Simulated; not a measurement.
**GaBN (doublet): one geometry, many settings at distance N2–Ga3 = 4.116 Å**

Aim: run GaBN (doublet) at one geometry under a spread of methods and options, and see what each costs and gives.

The runs use an electronic-structure code, Gaussian basis; the settings change from run to run.

30 further runs of the same task are left out: 1 for a known fault of the program, 1 for a mislabelled method, 25 that didn't finish, 3 set aside as unsound or not needed.

## Step 1: The geometry

The geometry derives from a PBE0/def2-TZVP stationary point (not a proven minimum). One bond is set to the value named and the two fragments are kept rigid. No spin-orbit coupling is included. The filled d shell of Ga may be among the frozen orbitals whatever the setting's name suggests; the logs give the count.

3 atoms, charge 0, spin multiplicity 2.

Atoms are counted from 1 here; the program's logs count them from 0.

Bond lengths: B1–N2 1.262 Å.

## Step 2: NEVPT4(SD)(3,5)/STO-3G

File in.yaml:

```yaml
crystal:
  periodic: [false, false, false]
  atoms:
    - {symbol: B, position_ang: [0.000000, 0.000000, -2.213333]}
    - {symbol: N, position_ang: [0.000000, 0.000000, -0.951333]}
    - {symbol: Ga, position_ang: [0.000000, 0.000000, 3.164667]}
basis:
  gaussian: {orbitals: STO-3G}
magnetization: {spin_polarized: false, initial_magnetization: 1}
hamiltonian: {pseudopotentials: {relativity: scalar}}
correlation: {method: fic_nevpt4_sd, electrons: outside_noble_gas, active_space: {window: {electrons: 3, orbitals: 5}, states: [{multiplicity: 2, weights: [1, 0.5, 1, 0.5]}, {multiplicity: 4, weights: [1]}], root: 1}}
```

Started as:

```console
$ dft run in.yaml --threads 1 --pin off --events-out ev --progress --plain --max-ram 2393MiB
```

What it wrote, shortened:

```text
Functional definition: HF
  name "HF"
  cite "Fock, Z. Phys. 61, 126 (1930) doi:10.1007/BF01340294"
  parent pbe
[...]
342 factors; integrals over basis functions are off by at most 3.7e-8 eV
[...]
mean field -54245.12008758 eV, -1993.4713945556 hartree, gradient 1.1e-6 eV, S^2 0.750000; 33 other end points of the search recorded, 0 dependent functions left out
reference -54245.12008758 eV, -1993.4713945556 hartree; 22, 21 occupied and 6, 7 virtual orbitals, 342 factors
state -54246.70457030 eV, -1993.5296232214 hartree
state -54246.47671646 eV, -1993.5212497472 hartree
state -54246.47671645 eV, -1993.5212497472 hartree
state -54245.60165398 eV, -1993.4890917943 hartree
state -54246.70457030 eV, -1993.5296232214 hartree; corrected -54252.56752945 eV, -1993.7450829961 hartree
state -54246.47671646 eV, -1993.5212497472 hartree; corrected -54252.37175989 eV, -1993.7378885976 hartree
state -54246.47671645 eV, -1993.5212497472 hartree; corrected -54252.37175989 eV, -1993.7378885976 hartree
state -54245.60165398 eV, -1993.4890917943 hartree; corrected -54251.46406136 eV, -1993.7045312921 hartree
state -54247.02697379 eV, -1993.5414713312 hartree
state -54247.02697379 eV, -1993.5414713312 hartree; corrected -54252.88916683 eV, -1993.7569029519 hartree
an earlier search ended where averaged states of different weights were degenerate, so these states were given the mean of their weights and the orbitals were optimised with it
WARN: 1 active orbitals are nearly empty or full. The corrections depend on them more than the energy does, and are more stable in an active space without them
Total energy: -54252.37175989 eV, -1993.7378885976 hartree
Relativity: scalar
```

It took 8.5 s on 1 thread of Arm Neoverse V1, shared host.

The report marks this result as in doubt.

## Step 3: CCSD(T)/cc-pVDZ

File in.yaml:

```yaml
crystal:
  periodic: [false, false, false]
  atoms:
    - {symbol: B, position_ang: [0.000000, 0.000000, -2.213333]}
    - {symbol: N, position_ang: [0.000000, 0.000000, -0.951333]}
    - {symbol: Ga, position_ang: [0.000000, 0.000000, 3.164667]}
basis:
  gaussian: {orbitals: cc-pVDZ}
magnetization: {spin_polarized: false, initial_magnetization: 1}
hamiltonian: {xc: {name: r2SCAN}}
correlation: {method: ccsd_t, electrons: outside_noble_gas}
scf: {omitted_lower_state_checks: [cluster_reference]}
```

Launched as before.

What it wrote, shortened:

```text
Functional definition: r2SCAN
  name "r2SCAN"
  cite "Furness, Kaplan, Ning, Perdew & Sun, J. Phys. Chem. Lett. 11, 8208 (2020) doi:10.1021/acs.jpclett.0c02405"
  cite "Furness, Kaplan, Ning, Perdew & Sun, J. Phys. Chem. Lett. 11, 9248 (2020) doi:10.1021/acs.jpclett.0c03077"
  parent r2scan
[...]
593 factors; integrals over basis functions are off by at most 1.2e-3 eV
[...]
mean field -54535.89432464 eV, -2004.1571506736 hartree, gradient 2.8e-6 eV, S^2 0.750000; 8 other end points of the search recorded, 0 dependent functions left out
16 core orbitals not correlated: weight in the atoms' cores, before any rotation towards them, 1.000 or more for the frozen orbitals, at most 0.000 for the correlated occupied ones
reference -54479.73900169 eV, -2002.0934806187 hartree; 6, 5 occupied and 33, 34 virtual orbitals, 593 factors
second order -8.89629059 eV of doubles, -1.13273125 eV of singles
cycle   1  -6.97762772 eV  change     2.9e0 eV  update   5.4e-1
[...]
cycle  23  -9.05061021 eV  change   -4.5e-7 eV  update   6.5e-6
perturbative correction -0.54263688 eV, -0.0199415376 hartree
Total energy: -54489.33224878 eV, -2002.4460259468 hartree
Checks for a lower state left out: cluster_reference
```

Wall time 31 s (1 thread of Arm Neoverse V1, shared host).

From the report: correlation -9.5932 eV; T1 0.083; largest double amplitude 0.10. The orbitals are Kohn-Sham ones, so correlation energy and T1 don't compare with those on Hartree-Fock orbitals.

## Step 4: CCSD on UHF/cc-pVDZ

File in.yaml:

```yaml
crystal:
  periodic: [false, false, false]
  atoms:
    - {symbol: B, position_ang: [0.000000, 0.000000, -2.213333]}
    - {symbol: N, position_ang: [0.000000, 0.000000, -0.951333]}
    - {symbol: Ga, position_ang: [0.000000, 0.000000, 3.164667]}
basis:
  gaussian: {orbitals: cc-pVDZ}
magnetization: {spin_polarized: true, initial_magnetization: 1}
correlation: {method: ccsd, electrons: outside_noble_gas, diis_vectors: 1}
accuracy: high
```

Launched as before.

What it wrote, shortened:

```text
Functional definition: HF
  name "HF"
  cite "Fock, Z. Phys. 61, 126 (1930) doi:10.1007/BF01340294"
  parent pbe
[...]
1050 factors; integrals over basis functions are off by at most 4.4e-9 eV
[...]
mean field -54482.39914214 eV, -2002.1912389772 hartree, gradient 2.7e-8 eV, S^2 1.788094; 41 other end points of the search recorded, 0 dependent functions left out
determinant -54482.39914214 eV, -2002.1912389772 hartree, with singles and doubles -54488.85555781 eV, -2002.4285078765 hartree
determinant -54482.38882601 eV, -2002.1908598663 hartree, with singles and doubles -54488.84644174 eV, -2002.4281728673 hartree
determinant -54482.27363764 eV, -2002.1866267720 hartree, with singles and doubles -54488.62585621 eV, -2002.4200664984 hartree
determinant -54482.26967065 eV, -2002.1864809876 hartree, with singles and doubles -54488.62326232 eV, -2002.4199711750 hartree
[...]
determinant -54481.55348494 eV, -2002.1601616481 hartree, with singles and doubles -54489.17023505 eV, -2002.4400720521 hartree
determinant -54481.32397881 eV, -2002.1517274536 hartree, with singles and doubles -54489.16143799 eV, -2002.4397487660 hartree
determinant -54481.02147722 eV, -2002.1406107251 hartree, with singles and doubles -54489.07115793 eV, -2002.4364310348 hartree
determinant -54480.99173672 eV, -2002.1395177818 hartree, with singles and doubles -54489.10833981 eV, -2002.4377974438 hartree
16 core orbitals not correlated: weight in the atoms' cores, before any rotation towards them, 1.000 or more for the frozen orbitals, at most 0.000 for the correlated occupied ones
reference -54481.55348494 eV, -2002.1601616481 hartree; 6, 5 occupied and 33, 34 virtual orbitals, 1050 factors
second order -6.59478592 eV of doubles, -0.00000000 eV of singles
cycle   1  -7.61675494 eV  change   -4.8e-6 eV  update   5.4e-6
[...]
cycle  84  -7.61676772 eV  change   7.7e-11 eV  update  7.3e-10
Total energy: -54489.17025266 eV, -2002.4400726992 hartree
```

Wall time 1.8 min (1 thread of Arm Neoverse V1, shared host).

From the report: ⟨S²⟩ of the determinant 1.096 (pure doublet: 0.75); correlation -7.6168 eV; T1 0.085; largest double amplitude 0.10.

## Step 5: BCCD(T) on UHF/6-31G*

Changes to in.yaml since step 4:

```diff
@@ -7,5 +7,5 @@
 basis:
-  gaussian: {orbitals: cc-pVDZ}
+  gaussian: {orbitals: "6-31G*"}
 magnetization: {spin_polarized: true, initial_magnetization: 1}
-correlation: {method: ccsd, electrons: outside_noble_gas, diis_vectors: 1}
-accuracy: high
+hamiltonian: {pseudopotentials: {relativity: none}}
+correlation: {method: bccd_t, electrons: outside_noble_gas}
```

Same command.

What it wrote, shortened:

```text
Functional definition: HF
  name "HF"
  cite "Fock, Z. Phys. 61, 126 (1930) doi:10.1007/BF01340294"
  parent pbe
[...]
590 factors; integrals over basis functions are off by at most 5.8e-4 eV
[...]
mean field -54475.48383165 eV, -2001.9371060039 hartree, gradient 3.0e-6 eV, S^2 1.788860; 46 other end points of the search recorded, 0 dependent functions left out
determinant -54475.48383165 eV, -2001.9371060039 hartree, with singles and doubles -54481.99826187 eV, -2002.1765068991 hartree
determinant -54475.47333740 eV, -2001.9367203476 hartree, with singles and doubles -54481.98753876 eV, -2002.1761128319 hartree
determinant -54475.35667681 eV, -2001.9324331499 hartree, with singles and doubles -54481.76525029 eV, -2002.1679438812 hartree
determinant -54475.35260836 eV, -2001.9322836369 hartree, with singles and doubles -54481.76092555 eV, -2002.1677849500 hartree
[...]
determinant -54474.27099581 eV, -2001.8925351089 hartree, with singles and doubles -54482.07629411 eV, -2002.1793745308 hartree
determinant -54474.08686950 eV, -2001.8857685918 hartree, with singles and doubles -54481.99165926 eV, -2002.1762642576 hartree
determinant -54472.56307586 eV, -2001.8297702084 hartree, with singles and doubles -54481.57370984 eV, -2002.1609048996 hartree
16 core orbitals not correlated: weight in the atoms' cores, before any rotation towards them, 1.000 or more for the frozen orbitals, at most 0.000 for the correlated occupied ones
reference -54474.45632951 eV, -2001.8993459969 hartree; 6, 5 occupied and 43, 44 virtual orbitals, 590 factors
second order -6.67749185 eV of doubles, -0.00000000 eV of singles
cycle   1  -7.46820088 eV  change    1.9e-1 eV  update   6.4e-2
[...]
cycle  30  -7.58625429 eV  change    2.4e-7 eV  update   8.0e-6
perturbative correction -0.49528699 eV, -0.0182014610 hartree
Total energy: -54482.53787079 eV, -2002.1963371609 hartree
```

Run time: 1.7 min. Hardware: 1 thread of Arm Neoverse V1, shared host.

From the report: ⟨S²⟩ of the determinant 1.110 (pure doublet: 0.75); correlation -8.0815 eV; largest double amplitude 0.09.

## Step 6: The runs in one table

 † marks a result that the program doubts.

| level | correlated | functions | energy (eV) | time |
| --- | --- | --- | --- | --- |
| NEVPT4(SD)(3,5)/STO-3G (excited root 1 of an average, relativity set) † | outside noble gas | 28 | -54252.3718 | 8.5 s |
| CCSD(T)/cc-pVDZ (on r2SCAN orbitals) | outside noble gas | 55 | -54489.3322 | 31 s |
| CCSD on UHF/cc-pVDZ | outside noble gas | 55 | -54489.1703 | 1.8 min |
| BCCD(T) on UHF/6-31G* | outside noble gas | 65 | -54482.5379 | 1.7 min |

## Step 7: Summary of results

```
quantity                                                                           value
    runs                                                                               4
quickest  NEVPT4(SD)(3,5)/STO-3G (excited root 1 of an average, relativity set) †, 8.5 s
 slowest                                                    CCSD on UHF/cc-pVDZ, 1.8 min
```

**Reading.** Total energies in different bases, with other cores or another treatment of relativity can't be set against each other. CCSD on UHF/cc-pVDZ took 13 times as long as NEVPT4(SD)(3,5)/STO-3G (excited root 1 of an average, relativity set) †; the jobs differ in more than the method.
